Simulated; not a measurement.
# TaPSe4: what a guessed cell relaxes into, part 3 of 3

The task: take a trial cell of TaPSe4 to zero force and stress.

DFT PBE, scalar-relativistic, plane waves, PAW. The steps go on from the part before.

## (5) Final relaxation

The end of the coarse run is made exact in the group found at a tolerance of 0.06 Å and reduced to its primitive cell. The moments had died out, so spin is switched off.

input.yaml

```yaml
crystal:
  lattice:
    - [0.0, 3.89117206, 3.89117206]
    - [3.89117206, 0.0, 3.89117206]
    - [3.89117206, 3.89117206, 0.0]
  atoms:
    - { symbol: Ta, position: [0.0, 0.0, 0.0] }
    - { symbol: P, position: [0.25, 0.25, 0.25] }
    - { symbol: Se, position: [0.6260700927, 0.6260700927, 0.1217897219] }
    - { symbol: Se, position: [0.6260700927, 0.1217897219, 0.6260700927] }
    - { symbol: Se, position: [0.1217897219, 0.6260700927, 0.6260700927] }
    - { symbol: Se, position: [0.6260700927, 0.6260700927, 0.6260700927] }
basis:
  ecutwfc: 420
kpoints:
  mp_grid: { grid: [8, 8, 8] }
hamiltonian:
  xc: pbe
scf:
  occupations: { method: gaussian, width: 0.1 }
output:
  forces: true
  stress: true
  eigenvalues: true
relax:
  adjacent_minimum: "off"
  f_tol: 0.01
  max_steps: 80
  cell: { stress_tol: 0.05 }
```

Launch:

```sh
$ dft run input.yaml --threads 1 --pin off --max-ram 2048MiB --backend cpu --events-out ev --progress --plain --runs-dir out
```

Log:

```text
Warning: RAYON_NUM_THREADS=1 ignored (pool sized by the plan → 1); use --threads N
Engine: dft, aarch64-unknown-linux-gnu
Pseudopotentials: kind: paw
Pseudopotential: Ta, paw, valence charge 13, recommended cutoff 420 eV (normal), Ta.paw
Pseudopotential: P, paw, valence charge 5, recommended cutoff 420 eV (normal), P.paw
Pseudopotential: Se, paw, valence charge 16, recommended cutoff 420 eV (normal), Se.paw
Functional definition: PBE
  parameter kappa = 0.804
  parameter beta = 0.06672455060314922
  exchange = pbe_x(kappa = kappa, mu = beta*pi^2/3)
  correlation = pbe_c(beta = beta)
Crystal: 6 atoms, lattice volume = 117.834 Å³
Basis set: ecut = 420 eV, 2277 PW (Γ), exchange–correlation on 80×80×80 points (8 copies of the dense FFT grid, shifted against one another)
Bands: 50, of which v1, the nominal top of the filled ones, is band 41 counted from 1 (40 counted from 0)
Symmetry: 24 space group operations
Space group: F-43m (ITA 216), of the structure as read, at distance tolerance 4.9e-5 Å
k-points: 29 of 512 (time reversal used)
Non-local potential: Ta, projectors of the file, l = 0: 3, l = 1: 2, l = 2: 2, l = 3: 1
Non-local potential: P, projectors of the file, l = 0: 2, l = 1: 2, l = 2: 2
Non-local potential: Se, projectors of the file, l = 0: 2, l = 1: 2, l = 2: 3, l = 3: 1
PAW form: soft (Blöchl's): semilocal exchange-correlation on the pseudo side does not see the compensation charge
PAW one-centre angular grid: Ta, 590 points (default); XC on 64 Gauss nodes
PAW one-centre angular grid: P, 110 points (default); XC on 64 Gauss nodes
PAW one-centre angular grid: Se, 590 points (default); XC on 64 Gauss nodes
Initial density: superposition of atomic densities (neutral atoms: chi_scale 0, normalization atom), corrected by the library's trained network
Initial wavefunctions: pseudopotential atomic-orbital guess
Functional: x = pbe(κ = 0.804, μ = 0.2195149727645171), c = pbe(β = 0.06672455060314922)
SCF iter   1: F=—  HF=-32557.783722 eV  |F-HF|=—  |Δ(HF+E_count)|=         —  Δρ=4.92e-3  dr2=7.21e-2  ethr=1.77e-3  ⟨swp⟩=8.3  Hψ=5705  notcnv=0
preconditioner: auto → Kerker (q_TF=auto, 2.568 Å⁻¹)  [metal: Δε(μ)=0.036 eV  Ē_g=7.716 eV  σ=0.100 eV  W_gap=0.20  n_scr=26 (ndim 8)  ℏωp=19.9 eV  f_vac=0.000  D(μ)=6.66/eV (n_scr^D=58)]
SCF iter   2: F=—  HF=-32557.777294 eV  |F-HF|=—  |Δ(HF+E_count)|=   6.43e-3  Δρ=3.03e-3  dr2=2.98e-2  ethr=8.80e-5  ⟨swp⟩=1.0  Hψ=1682  notcnv=0
SCF iter   3: F=—  HF=-32557.773105 eV  |F-HF|=—  |Δ(HF+E_count)|=   4.19e-3  Δρ=4.53e-4  dr2=1.71e-4  ethr=3.63e-5  ⟨swp⟩=2.0  Hψ=1633  notcnv=0
SCF iter   4: F=—  HF=-32557.773138 eV  |F-HF|=—  |Δ(HF+E_count)|=   3.26e-5  Δρ=1.21e-4  dr2=1.25e-5  ethr=2.09e-7  ⟨swp⟩=2.0  Hψ=2539  notcnv=0
SCF iter   5: F=—  HF=-32557.773126 eV  |F-HF|=—  |Δ(HF+E_count)|=   1.17e-5  Δρ=3.66e-5  dr2=2.08e-6  ethr=1.52e-8  ⟨swp⟩=2.0  Hψ=2550  notcnv=0
SCF iter   6: F=—  HF=-32557.773127 eV  |F-HF|=—  |Δ(HF+E_count)|=   3.68e-7  Δρ=1.19e-5  dr2=1.63e-7  ethr=2.54e-9  ⟨swp⟩=2.0  Hψ=1874  notcnv=0
SCF iter   7: F=-32557.773127 eV  HF=-32557.773127 eV  |F-HF|=1.09e-9  |Δ(HF+E_count)|=   1.30e-8  Δρ=2.22e-6  dr2=7.55e-9  ethr=1.22e-10  ⟨swp⟩=8.0  Hψ=5636  notcnv=0
SCF 1 converged in 7 iterations: F = -32557.773127 eV  dr2 = 7.55e-9
relax step   1: F+E_penalty+E_count = -32557.77312670 eV  Δ(F+E_penalty+E_count) = +0.000e0 eV  max|allowed force component| = 3.590e-2 eV/Å  Δτ_max = 0.0000 Å  P = -0.644 GPa  Ω = 117.834 Å³  (7 SCF iters, dr2 threshold 1.00e-7 eV, accepted)
Crystal: 6 atoms, lattice volume = 116.410 Å³
Basis set: ecut = 420 eV, 2229 PW (Γ), exchange–correlation on 80×80×80 points (8 copies of the dense FFT grid, shifted against one another)
Initial density: handed on by an earlier stage of this run
Initial wavefunctions: those handed on with the density
iter 1 solved again at ethr=1.52e-5 eV; its pass at ethr=3.10e-3 eV (dr2=1.25e-2 eV) is discarded
SCF iter   1: F=—  HF=-32557.776336 eV  |F-HF|=—  |Δ(HF+E_count)|=         —  Δρ=1.75e-3  dr2=1.27e-2  ethr=1.52e-5  ⟨swp⟩=1.7  Hψ=5156  notcnv=0
preconditioner: auto → Kerker (q_TF=auto, 2.574 Å⁻¹)  [metal: Δε(μ)=0.087 eV  Ē_g=7.753 eV  σ=0.100 eV  W_gap=0.42  n_scr=26 (ndim 8)  ℏωp=20.1 eV  f_vac=0.000  D(μ)=6.19/eV (n_scr^D=58)]
SCF iter   2: F=—  HF=-32557.775482 eV  |F-HF|=—  |Δ(HF+E_count)|=   8.54e-4  Δρ=9.85e-4  dr2=4.18e-3  ethr=1.52e-5  ⟨swp⟩=1.0  Hψ=1450  notcnv=0
SCF iter   3: F=—  HF=-32557.775019 eV  |F-HF|=—  |Δ(HF+E_count)|=   4.63e-4  Δρ=1.11e-4  dr2=3.51e-5  ethr=5.10e-6  ⟨swp⟩=1.0  Hψ=1450  notcnv=0
SCF iter   4: F=—  HF=-32557.775022 eV  |F-HF|=—  |Δ(HF+E_count)|=   2.66e-6  Δρ=3.14e-5  dr2=2.03e-6  ethr=4.28e-8  ⟨swp⟩=2.0  Hψ=2609  notcnv=0
iter 5 did not close the SCF: its close was put off for the readings that it lacked (scf_convergence_deferred on its scf_iter line)
SCF iter   5: F=-32557.775020 eV  HF=-32557.775020 eV  |F-HF|=3.03e-7  |Δ(HF+E_count)|=   2.16e-6  Δρ=1.90e-5  dr2=5.70e-7  ethr=2.48e-9  ⟨swp⟩=2.0  Hψ=2609  notcnv=0
SCF iter   6: F=-32557.775020 eV  HF=-32557.775020 eV  |F-HF|=8.77e-9  |Δ(HF+E_count)|=   2.09e-8  Δρ=4.36e-6  dr2=2.53e-8  ethr=6.95e-10  ⟨swp⟩=2.9  Hψ=5697  notcnv=0
SCF 2 converged in 6 iterations: F = -32557.775020 eV  dr2 = 2.53e-8
relax step   2: F+E_penalty+E_count = -32557.77501979 eV  Δ(F+E_penalty+E_count) = -1.893e-3 eV  max|allowed force component| = 1.564e-2 eV/Å  Δτ_max = 0.0053 Å  P = +0.357 GPa  Ω = 116.410 Å³  energy of the carried Pulay correction = +1.791e-4 eV  (6 SCF iters, dr2 threshold 6.00e-7 eV, accepted)
Crystal: 6 atoms, lattice volume = 116.911 Å³
iter 1 solved again at ethr=1.91e-6 eV; its pass at ethr=3.10e-3 eV (dr2=1.57e-3 eV) is discarded
SCF iter   1: F=—  HF=-32557.775752 eV  |F-HF|=—  |Δ(HF+E_count)|=         —  Δρ=6.19e-4  dr2=1.60e-3  ethr=1.91e-6  ⟨swp⟩=1.8  Hψ=5058  notcnv=0
preconditioner: auto → Kerker (q_TF=auto, 2.572 Å⁻¹)  [metal: Δε(μ)=0.088 eV  Ē_g=7.744 eV  σ=0.100 eV  W_gap=0.43  n_scr=26 (ndim 8)  ℏωp=20.0 eV  f_vac=0.000  D(μ)=6.32/eV (n_scr^D=58)]
SCF iter   2: F=—  HF=-32557.775647 eV  |F-HF|=—  |Δ(HF+E_count)|=   1.06e-4  Δρ=3.47e-4  dr2=5.25e-4  ethr=1.91e-6  ⟨swp⟩=1.0  Hψ=1450  notcnv=0
SCF iter   3: F=—  HF=-32557.775587 eV  |F-HF|=—  |Δ(HF+E_count)|=   5.94e-5  Δρ=3.85e-5  dr2=4.15e-6  ethr=6.40e-7  ⟨swp⟩=1.0  Hψ=1450  notcnv=0
SCF iter   4: F=—  HF=-32557.775590 eV  |F-HF|=—  |Δ(HF+E_count)|=   2.55e-6  Δρ=1.01e-5  dr2=1.95e-7  ethr=5.06e-9  ⟨swp⟩=2.0  Hψ=2607  notcnv=0
iter 5 did not close the SCF: its close was put off for the readings that it lacked (scf_convergence_deferred on its scf_iter line)
SCF iter   5: F=-32557.775590 eV  HF=-32557.775590 eV  |F-HF|=2.68e-8  |Δ(HF+E_count)|=   2.27e-7  Δρ=6.29e-6  dr2=5.86e-8  ethr=2.38e-10  ⟨swp⟩=2.0  Hψ=2606  notcnv=0
SCF iter   6: F=-32557.775590 eV  HF=-32557.775590 eV  |F-HF|=6.77e-10  |Δ(HF+E_count)|=   1.09e-9  Δρ=1.48e-6  dr2=2.79e-9  ethr=7.15e-11  ⟨swp⟩=2.9  Hψ=4434  notcnv=0
SCF 3 converged in 6 iterations: F = -32557.775590 eV  dr2 = 2.79e-9
relax step   3: F+E_penalty+E_count = -32557.77558955 eV  Δ(F+E_penalty+E_count) = -5.698e-4 eV  max|allowed force component| = 8.205e-4 eV/Å  Δτ_max = 0.0016 Å  P = -0.005 GPa  Ω = 116.911 Å³  energy of the carried Pulay correction = +1.158e-4 eV  (6 SCF iters, dr2 threshold 3.19e-7 eV, accepted)
Initial wavefunctions: pseudopotential atomic-orbital guess (no wavefunctions were taken with the density)
iter 1 solved again at ethr=1.15e-8 eV; its pass at ethr=3.10e-3 eV (dr2=9.42e-6 eV) is discarded
SCF iter   1: F=—  HF=-32557.775467 eV  |F-HF|=—  |Δ(HF+E_count)|=         —  Δρ=6.71e-6  dr2=9.07e-9  ethr=1.15e-8  ⟨swp⟩=3.8  Hψ=10016  notcnv=0
preconditioner: auto → Kerker (q_TF=auto, 2.572 Å⁻¹)  [metal: Δε(μ)=0.088 eV  Ē_g=7.740 eV  σ=0.100 eV  W_gap=0.43  n_scr=26 (ndim 8)  ℏωp=20.0 eV  f_vac=0.000  D(μ)=6.30/eV (n_scr^D=58)]
SCF iter   2: F=—  HF=-32557.775473 eV  |F-HF|=—  |Δ(HF+E_count)|=   6.86e-6  Δρ=3.75e-6  dr2=3.72e-9  ethr=1.11e-11  ⟨swp⟩=2.0  Hψ=2638  notcnv=0
SCF iter   3: F=—  HF=-32557.775473 eV  |F-HF|=—  |Δ(HF+E_count)|=   3.66e-9  Δρ=1.29e-6  dr2=7.17e-10  ethr=4.54e-12  ⟨swp⟩=1.9  Hψ=2481  notcnv=0
iter 4 did not close the SCF: its close was put off for the readings that it lacked (scf_convergence_deferred on its scf_iter line)
SCF iter   4: F=-32557.775473 eV  HF=-32557.775473 eV  |F-HF|=7.28e-12  |Δ(HF+E_count)|=  2.62e-10  Δρ=2.02e-7  dr2=5.09e-11  ethr=1.00e-12  ⟨swp⟩=2.6  Hψ=2293  notcnv=0
iter 5 did not close the SCF: its close was put off for the readings that it lacked (scf_convergence_deferred on its scf_iter line)
SCF iter   5: F=-32557.775473 eV  HF=-32557.775473 eV  |F-HF|=7.28e-12  |Δ(HF+E_count)|=  7.28e-12  Δρ=3.47e-8  dr2=1.91e-12  ethr=1.00e-12  ⟨swp⟩=1.0  Hψ=1450  notcnv=0
iter 6 did not close the SCF: its close was put off for the readings that it lacked (scf_convergence_deferred on its scf_iter line)
SCF iter   6: F=-32557.775473 eV  HF=-32557.775473 eV  |F-HF|=0.00e0  |Δ(HF+E_count)|=    0.00e0  Δρ=5.05e-9  dr2=3.03e-14  ethr=1.00e-12  ⟨swp⟩=1.0  Hψ=1450  notcnv=0
iter 7 did not close the SCF: its close was put off for the readings that it lacked (scf_convergence_deferred on its scf_iter line)
SCF iter   7: F=-32557.775473 eV  HF=-32557.775473 eV  |F-HF|=1.46e-11  |Δ(HF+E_count)|=    0.00e0  Δρ=9.28e-10  dr2=8.72e-16  ethr=1.00e-12  ⟨swp⟩=1.0  Hψ=1450  notcnv=0
SCF iter   8: F=-32557.775473 eV  HF=-32557.775473 eV  |F-HF|=0.00e0  |Δ(HF+E_count)|=    0.00e0  Δρ=2.85e-10  dr2=1.32e-16  ethr=1.00e-12  ⟨swp⟩=1.8  Hψ=3274  notcnv=0
SCF 4 converged in 8 iterations: F = -32557.775473 eV  dr2 = 1.32e-16
relax step   4: F+E_penalty+E_count = -32557.77547343 eV  Δ(F+E_penalty+E_count) = +1.161e-4 eV  max|allowed force component| = 8.223e-4 eV/Å  Δτ_max = 0.0000 Å  P = -0.005 GPa  Ω = 116.911 Å³  stress off target by 5.14e-3 GPa  SCF on the basis re-selected at this cell (its energy is not comparable with the rows above)  (8 SCF iters)
basis re-selected at this cell: Δ(F+E_penalty+E_count) = +1.161e-4 eV, ΔP = -0.000 GPa vs the last step (what re-selecting the basis moved, of the pressure what is left beyond the Pulay correction that the steps carried, after the strain that the cell walked since its last selection, with what the two solves' SCF thresholds leave and, on support functions, any second-order correction that the steps lacked; it is no measure of the basis error at this ecutwfc). This SCF's stress stands 5.14e-3 GPa from its target on what of the cell is left free (relax.cell.stress_tol is 5.00e-2 GPa) and its largest allowed force component is 8.22e-4 eV/Å (relax.f_tol is 1.00e-2 eV/Å): within both
SCF converged after 8 iterations
Free energy (F): -32557.775473 eV
Harris-Foulkes:  -32557.775473 eV  (|F-HF|=0.00e0)
Internal energy: -32557.743965 eV  (E = F + TS)
E sigma→0 (E₀):  -32557.759719 eV
Entropy (-TS):   -0.031509 eV (-5.251 meV/atom)
Fermi energy:    12.608936 eV
--- Per-component energies (eV) ---
  E_band       = -1489.332949
  E_kinetic    = 899.453800
  E_local      = -10055.420531  (includes V_loc(G=0)·N_el)
  E_nonlocal   = -2328.679761
  E_hartree    = 4949.366344
  E_xc         = -692.578810
  E_vxc        = -652.258066  (∫ρ·V_xc dr)
  E_paw        = -16613.616426  (= ΣΔE_a)
  E_vpaw       = 748.841046  (= ΣTr[D̂ρ^β])
  E_aug_tail   = -0.002124  (compensation charges beyond the density's cutoff)
  E_ewald      = -8716.266456
  E_smearing   = -0.031509  (= −TS)
  E_closure    = -0.000000  (closes the sum)
  Σ components = -32557.775473   (vs F -32557.775473, Δ=0.00e0)
--- Forces (eV/Å), atoms counted from 1 ---
  atom   1  Ta     0.00000000    -0.00000000    -0.00000000
  atom   2  P      0.00000000    -0.00000000    -0.00000000
  atom   3  Se     0.00082226     0.00082226    -0.00082226
  atom   4  Se     0.00082226    -0.00082226     0.00082226
  atom   5  Se    -0.00082226     0.00082226     0.00082226
  atom   6  Se    -0.00082226    -0.00082226    -0.00082226
  max |Σ_I F_I| component: 4.00e-16 eV/Å
--- Stress (GPa, compression-positive) ---
       -0.005145       0.000000       0.000000
        0.000000      -0.005145      -0.000000
        0.000000       0.000000      -0.005145
  P = ⅓ Tr σ = -0.0051 GPa (-0.051 kbar)
--- Band table (eV; the first three rows and the last of 29) ---
  k-point 0: bands = ["-57.0090", "-36.3472", "-36.3262", "-36.3262", "-36.3262", "-36.3164", "-36.3164", "-36.3028", "-36.3028", "-36.3028", "-36.2828", "-36.2828", "-36.2828", "-36.2418", "-36.2418", "-36.2418", "-36.2377", "-36.2377", "-36.2320", "-36.2320", "-36.2320", "-23.3699", "-23.3699", "-23.3699", "-4.5117", "0.0592", "0.0592", "0.0592", "3.1480", "3.9334", "5.9727", "5.9727", "5.9727", "7.5023", "7.5023", "10.9792", "10.9792", "10.9792", "12.3298", "13.6268", "13.6268", "13.6268", "14.0877", "14.0877", "14.0877", "14.1036", "14.1036", "15.3221", "15.3221", "15.3221"]
  k-point 1: bands = ["-57.0090", "-36.3464", "-36.3260", "-36.3256", "-36.3256", "-36.3158", "-36.3158", "-36.3039", "-36.3028", "-36.3028", "-36.2838", "-36.2838", "-36.2828", "-36.2418", "-36.2416", "-36.2416", "-36.2378", "-36.2378", "-36.2323", "-36.2323", "-36.2320", "-23.3701", "-23.3699", "-23.3699", "-4.4302", "-0.2932", "0.0352", "0.0352", "3.2272", "4.0859", "6.0782", "6.0782", "6.3070", "7.5430", "7.5430", "10.5054", "11.0487", "11.0487", "12.8487", "13.1708", "13.1708", "13.8963", "13.8963", "13.9050", "14.1016", "14.3182", "14.3182", "14.5929", "15.3525", "15.3525"]
  k-point 2: bands = ["-57.0090", "-36.3441", "-36.3254", "-36.3244", "-36.3244", "-36.3138", "-36.3138", "-36.3067", "-36.3027", "-36.3027", "-36.2867", "-36.2867", "-36.2828", "-36.2418", "-36.2410", "-36.2410", "-36.2378", "-36.2378", "-36.2333", "-36.2333", "-36.2320", "-23.3704", "-23.3700", "-23.3700", "-4.1993", "-1.0170", "-0.0210", "-0.0210", "3.1218", "4.6737", "6.3092", "6.3092", "7.0550", "7.7436", "7.7436", "10.2392", "11.0038", "11.0038", "12.5543", "12.5543", "12.6896", "13.3208", "13.6840", "13.6840", "14.1358", "14.1731", "14.1731", "15.0285", "15.6644", "15.6644"]
  k-point 28: bands = ["-57.0090", "-36.3337", "-36.3317", "-36.3193", "-36.3186", "-36.3130", "-36.3116", "-36.3058", "-36.3051", "-36.2977", "-36.2958", "-36.2902", "-36.2901", "-36.2408", "-36.2406", "-36.2386", "-36.2382", "-36.2369", "-36.2364", "-36.2343", "-36.2343", "-23.3707", "-23.3705", "-23.3703", "-2.9874", "-2.7660", "-0.3647", "-0.3302", "2.9690", "6.4589", "6.5155", "6.6292", "8.7784", "8.9474", "9.3306", "9.3902", "9.4467", "10.9246", "11.6679", "12.2792", "12.4457", "12.7425", "12.8708", "13.3665", "13.5443", "13.6251", "13.9493", "14.1740", "14.7121", "15.1618"]
--- Relaxed structure (3 steps of the walk, 3 accepted, 1 SCFs on fresh bases) ---
  F+E_penalty+E_count = -32557.77547343 eV   max|allowed force component| = 8.223e-4 eV/Å   (the final SCF, on the basis selected at the relaxed cell)
  cell:  # Å, volume = 116.9115 Å³
    - [1.0190744065791185e-34, 3.8809887506878606, 3.8809887506878606]
    - [3.8809887506878606, -5.095372032895593e-34, 3.8809887506878606]
    - [3.8809887506878606, 3.8809887506878606, -7.490196888356517e-33]
  atoms:
    - { symbol: Ta, position: [2.7863125962245156e-20, -2.3219271635204223e-20, 2.321927163520515e-20] }
    - { symbol: P, position: [0.24999999999999997, 0.24999999999999997, 0.24999999999999997] }
    - { symbol: Se, position: [0.6258018473895299, 0.6258018473895299, 0.12259445783141021] }
    - { symbol: Se, position: [0.6258018473895299, 0.12259445783141021, 0.6258018473895299] }
    - { symbol: Se, position: [0.12259445783141021, 0.6258018473895299, 0.6258018473895299] }
    - { symbol: Se, position: [0.6258018473895299, 0.6258018473895299, 0.6258018473895299] }
```

Wall time 62 s (1 thread of Arm Neoverse V2, shared host); peak memory 0.44 GiB.

Relaxation path:

```
step  energy from step 1 (eV/cell)  largest force component (eV/Å)  pressure (GPa)  volume (Å³)
   1                        0.0000                          0.0359           -0.64       117.83
   2                       -0.0019                          0.0156            0.36       116.41
   3                       -0.0025                          0.0008            0.00       116.91
   4                       -0.0023                          0.0008           -0.01       116.91
```

Step 1 is the start. Step 4 repeats the geometry before it on a plane-wave basis chosen anew for that cell, so its energy need not be comparable with the rows above.

Lengths and angles in the start's conventional setting:

|  | before | after | change |
| --- | --- | --- | --- |
| a (Å) | 7.782 | 7.762 | -0.3 % |
| b (Å) | 7.782 | 7.762 | -0.3 % |
| c (Å) | 7.782 | 7.762 | -0.3 % |
| volume (Å³/atom) | 19.64 | 19.49 | -0.8 % |
| shortest distance (Å) | 2.728 | 2.727 | 0.0 % |
| space group (0.01 Å) | F-43m | F-43m | same |

The run keeps the 24 symmetry operations of the start, so it could not have lowered the symmetry.

## (6) Summary of results

What follows sums up all 3 parts. Changes of volume or cell count from the first structure of part 1.

```
                              quantity                                                                      value
symmetry at the end (tolerance 0.05 Å)                                                space group F-43m (No. 216)
                     conventional cell  a = 7.762 Å, b = 7.762 Å, c = 7.762 Å, α = 90.00°, β = 90.00°, γ = 90.00°
                                volume                                                              19.49 Å³/atom
     energy over the elements, black P                                                              +1.08 eV/atom
                       gap on the mesh                                                               none (metal)
```

The space group F-43m (No. 216) is kept, and the volume per atom shrinks by 27.5 % from the first guess. The formation energy is positive, so the separate elements lie lower. No finished test with a distortion of lower symmetry is shown, so the end may be a saddle point. The runs treat Ta without spin-orbit coupling. Other magnetic orders were not searched.
